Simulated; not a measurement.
# GeH₃O (doublet): correlated methods under varied settings at distance Ge1–O2 = 1.462 Å, part 2 of 2

Gaussian basis; the settings change from run to run. The steps go on from the part before.

## 7. CASSCF(9,5)/6-31G*

Contents of in.yaml:

```yaml
crystal:
  periodic: [false, false, false]
  atoms:
    - {symbol: Ge, position_ang: [-0.031599, -0.010142, 0.264161]}
    - {symbol: O, position_ang: [0.063241, 0.091234, -1.191233]}
    - {symbol: H, position_ang: [0.754948, -1.268464, 0.735893]}
    - {symbol: H, position_ang: [0.622950, 1.296913, 0.766210]}
    - {symbol: H, position_ang: [-0.104491, -0.745751, -1.630744]}
basis:
  gaussian: {orbitals: "6-31G*", fitting: {mean_field: def2-universal-jkfit}}
magnetization: {spin_polarized: false, initial_magnetization: 1}
correlation: {active_space: {window: {electrons: 9, orbitals: 5}}}
output: {forces: true}
```

Started as:

```
$ dft run in.yaml --threads 1 --pin off --events-out ev --progress --plain --max-ram 2393MiB
```

Log:

```text
Functional definition: HF
  name "HF"
  cite "Fock, Z. Phys. 61, 126 (1930) doi:10.1007/BF01340294"
  parent pbe
  exchange = exact_x
  correlation = 0
397 factors; integrals over basis functions are off by at most 8.4e-2 eV
mean field evaluation 1: about -58544.8462 eV, gradient 3.2e1 eV
mean field evaluation 2: about -58546.1350 eV, gradient 2.0e1 eV
mean field evaluation 4: about -58546.8996 eV, gradient 5.1e-1 eV
mean field -58546.90145876 eV, -2151.5589440945 hartree, gradient 1.3e-6 eV, S^2 0.750000; 0 other end points of the search recorded, 0 dependent functions left out
reference -58546.90145876 eV, -2151.5589440945 hartree; 22, 21 occupied and 34, 35 virtual orbitals, 397 factors
state -58546.90145876 eV, -2151.5589440945 hartree
the calculation of the forces begins
Total energy: -58546.90145876 eV, -2151.5589440945 hartree
Atom 0 at    -0.031599    -0.010142     0.264161 Å, force    -0.930683    -0.624081    20.315104 eV/Å
Atom 1 at     0.063241     0.091234    -1.191233 Å, force     0.697857    -0.260570   -20.547647 eV/Å
Atom 2 at     0.754948    -1.268464     0.735893 Å, force     0.041548    -0.093806     0.276974 eV/Å
Atom 3 at     0.622950     1.296913     0.766210 Å, force    -0.019812     0.009771     0.442164 eV/Å
Atom 4 at    -0.104491    -0.745751    -1.630744 Å, force     0.211090     0.968687    -0.486595 eV/Å
Dipole moment:    -0.111776    -0.312033    -0.159502 e Å
```

Wall time 4.8 s (1 thread of Arm Neoverse V1, shared host).

From the report: 5 determinants; active occupations 2.00, 2.00, 2.00, 2.00, 1.00. With so small a space the active step adds no correlation: the energy is the mean field's.

## 8. BCCD on ROHF/cc-pVDZ

Edit in.yaml of step 7 so:

```diff
@@ -9,5 +9,4 @@
 basis:
-  gaussian: {orbitals: "6-31G*", fitting: {mean_field: def2-universal-jkfit}}
+  gaussian: {orbitals: cc-pVDZ}
 magnetization: {spin_polarized: false, initial_magnetization: 1}
-correlation: {active_space: {window: {electrons: 9, orbitals: 5}}}
-output: {forces: true}
+correlation: {method: bccd, electrons: outside_noble_gas}
```

The command is unchanged.

Log:

```text
Functional definition: HF
  name "HF"
  cite "Fock, Z. Phys. 61, 126 (1930) doi:10.1007/BF01340294"
  parent pbe
  exchange = exact_x
  correlation = 0
589 factors; integrals over basis functions are off by at most 1.1e-3 eV
mean field evaluation 1: about -58552.0945 eV, gradient 3.1e1 eV
mean field evaluation 2: about -58552.1006 eV, gradient 3.1e1 eV
mean field evaluation 4: about -58554.0930 eV, gradient 2.3e0 eV
mean field evaluation 8: about -58554.1213 eV, gradient 9.9e-2 eV
mean field evaluation 16: about -58554.1126 eV, gradient 3.5e-1 eV
mean field evaluation 32: about -58549.0819 eV, gradient 1.4e-3 eV
mean field -58554.12143899 eV, -2151.8242734738 hartree, gradient 1.9e-6 eV, S^2 0.750000; 0 other end points of the search recorded, 0 dependent functions left out
15 core orbitals not correlated: weight in the atoms' cores, before any rotation towards them, 0.921 or more for the frozen orbitals, at most 0.074 for the correlated occupied ones
reference -58554.12143899 eV, -2151.8242734738 hartree; 7, 6 occupied and 34, 35 virtual orbitals, 589 factors
second order -7.34119198 eV of doubles, -0.02599224 eV of singles
cycle   1  -7.72068642 eV  change   -3.5e-1 eV  update   6.6e-2
cycle   2  -7.92857208 eV  change   -2.1e-1 eV  update   2.2e-2
cycle   3  -7.98043241 eV  change   -5.2e-2 eV  update   1.3e-2
cycle   4  -7.97502771 eV  change    5.4e-3 eV  update   4.5e-3
cycle   5  -7.97246619 eV  change    2.6e-3 eV  update   2.0e-3
cycle   6  -7.97223418 eV  change    2.3e-4 eV  update   7.0e-4
cycle   7  -7.97216736 eV  change    6.7e-5 eV  update   2.0e-4
cycle   8  -7.97221356 eV  change   -4.6e-5 eV  update   8.4e-5
cycle   9  -7.97223887 eV  change   -2.5e-5 eV  update   3.7e-5
cycle  10  -7.97222781 eV  change    1.1e-5 eV  update   1.6e-5
Total energy: -58562.09366679 eV, -2152.1172474419 hartree
```

Wall time 2.2 s (1 thread of Arm Neoverse V1, shared host).

From the report: correlation -7.9722 eV; largest double amplitude 0.03.

## 9. CCSD(T) on ROHF/cc-pVDZ

Edit in.yaml of step 8 so:

```diff
@@ -9,4 +9,4 @@
 basis:
-  gaussian: {orbitals: cc-pVDZ}
+  gaussian: {orbitals: cc-pVDZ, fitting: {mean_field: def2-universal-jkfit}}
 magnetization: {spin_polarized: false, initial_magnetization: 1}
-correlation: {method: bccd, electrons: outside_noble_gas}
+correlation: {method: ccsd_t, electrons: outside_noble_gas, diis_vectors: 1}
```

Same command.

Log:

```text
Functional definition: HF
  name "HF"
  cite "Fock, Z. Phys. 61, 126 (1930) doi:10.1007/BF01340294"
  parent pbe
  exchange = exact_x
  correlation = 0
397 factors; integrals over basis functions are off by at most 3.7e-1 eV
mean field evaluation 1: about -58552.0986 eV, gradient 3.1e1 eV
mean field evaluation 2: about -58553.3680 eV, gradient 2.0e1 eV
mean field evaluation 4: about -58554.1179 eV, gradient 3.5e-1 eV
mean field evaluation 8: about -58552.0980 eV, gradient 3.1e1 eV
mean field evaluation 16: about -58549.0684 eV, gradient 7.4e-1 eV
mean field -58554.11877700 eV, -2151.8241756475 hartree, gradient 1.8e-6 eV, S^2 0.750000; 0 other end points of the search recorded, 0 dependent functions left out
15 core orbitals not correlated: weight in the atoms' cores, before any rotation towards them, 0.921 or more for the frozen orbitals, at most 0.074 for the correlated occupied ones
reference -58554.11877700 eV, -2151.8241756475 hartree; 7, 6 occupied and 34, 35 virtual orbitals, 397 factors
second order -7.33624005 eV of doubles, -0.02598988 eV of singles
cycle   1  -7.70859104 eV  change   -3.5e-1 eV  update   6.6e-2
cycle   2  -7.93266864 eV  change   -2.2e-1 eV  update   2.1e-2
cycle   3  -7.95254597 eV  change   -2.0e-2 eV  update   1.2e-2
cycle   4  -7.97553055 eV  change   -2.3e-2 eV  update   5.1e-3
cycle   5  -7.97793481 eV  change   -2.4e-3 eV  update   3.2e-3
cycle   6  -7.98180118 eV  change   -3.9e-3 eV  update   1.5e-3
cycle   7  -7.98168423 eV  change    1.2e-4 eV  update   9.8e-4
cycle   8  -7.98256378 eV  change   -8.8e-4 eV  update   5.0e-4
cycle   9  -7.98249737 eV  change    6.6e-5 eV  update   3.2e-4
cycle  10  -7.98275983 eV  change   -2.6e-4 eV  update   1.7e-4
cycle  11  -7.98272832 eV  change    3.2e-5 eV  update   1.0e-4
cycle  12  -7.98280815 eV  change   -8.0e-5 eV  update   5.8e-5
cycle  13  -7.98279809 eV  change    1.0e-5 eV  update   3.6e-5
cycle  14  -7.98282479 eV  change   -2.7e-5 eV  update   2.0e-5
cycle  15  -7.98282036 eV  change    4.4e-6 eV  update   1.2e-5
perturbative correction -0.15366576 eV, -0.0056471124 hartree
Total energy: -58562.25526312 eV, -2152.1231859972 hartree
```

Wall time 1.8 s (1 thread of Arm Neoverse V1, shared host).

From the report: correlation -8.1365 eV; T1 0.016; largest double amplitude 0.03.

## 10. HF/cc-pVDZ

Edit in.yaml of step 9 so:

```diff
@@ -9,4 +9,6 @@
 basis:
-  gaussian: {orbitals: cc-pVDZ, fitting: {mean_field: def2-universal-jkfit}}
-magnetization: {spin_polarized: false, initial_magnetization: 1}
-correlation: {method: ccsd_t, electrons: outside_noble_gas, diis_vectors: 1}
+  gaussian: {orbitals: cc-pVDZ}
+magnetization: {spin_polarized: true, initial_magnetization: 1}
+hamiltonian: {xc: hf}
+scf: {lower_state_search: off}
+output: {forces: true, orbitals: {seedname: orbitals}}
```

The command is unchanged.

Log:

```text
Functional definition: HF
  name "HF"
  cite "Fock, Z. Phys. 61, 126 (1930) doi:10.1007/BF01340294"
  parent pbe
  exchange = exact_x
  correlation = 0
these checks for a lower state are left out or cut short: stability, starts, cluster_reference, orbital_swaps, neighbouring_geometries, increment
589 factors; integrals over basis functions are off by at most 1.1e-3 eV
mean field evaluation 1: about -58552.1196 eV, gradient 2.2e1 eV
mean field evaluation 2: about -58552.1258 eV, gradient 2.2e1 eV
mean field evaluation 4: about -58554.1281 eV, gradient 1.8e0 eV
mean field evaluation 8: about -58554.1665 eV, gradient 1.0e-3 eV
mean field -58554.16654902 eV, -2151.8259312369 hartree, gradient 1.7e-6 eV, S^2 0.754158; 0 other end points of the search recorded, 0 dependent functions left out
the calculation of the forces begins
reference -58554.16654902 eV, -2151.8259312369 hartree; 22, 21 occupied and 34, 35 virtual orbitals, 589 factors
Total energy: -58554.16654902 eV, -2151.8259312369 hartree
Atom 0 at    -0.031599    -0.010142     0.264161 Å, force    -0.920157    -0.639174    20.862770 eV/Å
Atom 1 at     0.063241     0.091234    -1.191233 Å, force     0.692578    -0.376787   -21.038744 eV/Å
Atom 2 at     0.754948    -1.268464     0.735893 Å, force     0.015525    -0.072789     0.261105 eV/Å
Atom 3 at     0.622950     1.296913     0.766210 Å, force    -0.034295    -0.004149     0.411115 eV/Å
Atom 4 at    -0.104491    -0.745751    -1.630744 Å, force     0.246349     1.092900    -0.496245 eV/Å
Dipole moment:    -0.142654    -0.294744    -0.179178 e Å
Checks for a lower state left out: stability, starts, cluster_reference, orbital_swaps, neighbouring_geometries, increment
```

It took 0.96 s on 1 thread of Arm Neoverse V1, shared host.

From the report: ⟨S²⟩ of the determinant 0.754 (pure doublet: 0.75).

## 11. The runs in one table

Where basis and cores are those of an earlier UCCSDT(Q)/cc-pVDZ run (-58562.2923 eV), and the state is the same kind, the miss against it is given.

| level | correlated | functions | energy (eV) | from UCCSDT(Q) (meV) | time |
| --- | --- | --- | --- | --- | --- |
| CCSD on UHF/cc-pVDZ | outside noble gas | 56 | -58562.1083 | 184.0 | 1.5 s |
| MP2 on ROHF/cc-pVDZ | outside noble gas | 56 | -58561.4886 | 803.7 | 1 s |
| CASSCF(11,6)/STO-3G |  | 26 | -57885.2309 |  | 0.33 s |
| HF/cc-pVDZ |  | 56 | -58554.1665 | 8125.8 | 1.1 s |
| BCCD on ROHF/cc-pVDZ | outside noble gas | 56 | -58562.0937 | 198.7 | 5.5 s |
| CASSCF(9,5)/6-31G* |  | 56 | -58546.9015 |  | 4.8 s |
| BCCD on ROHF/cc-pVDZ | outside noble gas | 56 | -58562.0937 | 198.7 | 2.2 s |
| CCSD(T) on ROHF/cc-pVDZ | outside noble gas | 56 | -58562.2553 | 37.1 | 1.8 s |
| HF/cc-pVDZ |  | 56 | -58554.1665 | 8125.8 | 0.96 s |

## 12. What came out

This closing draws on all 2 parts.

| quantity | value |
| --- | --- |
| runs | 9 |
| quickest | CASSCF(11,6)/STO-3G, 0.33 s |
| slowest | BCCD on ROHF/cc-pVDZ, 5.5 s |

**Reading.** Total energies in different bases, with other cores or another treatment of relativity can't be set against each other. BCCD on ROHF/cc-pVDZ took 17 times as long as CASSCF(11,6)/STO-3G; the jobs differ in more than the method. Among the correlated runs with a miss given, it spans +37 to +804 meV. Hartree-Fock, CASSCF and CASCI lack dynamic correlation by design.
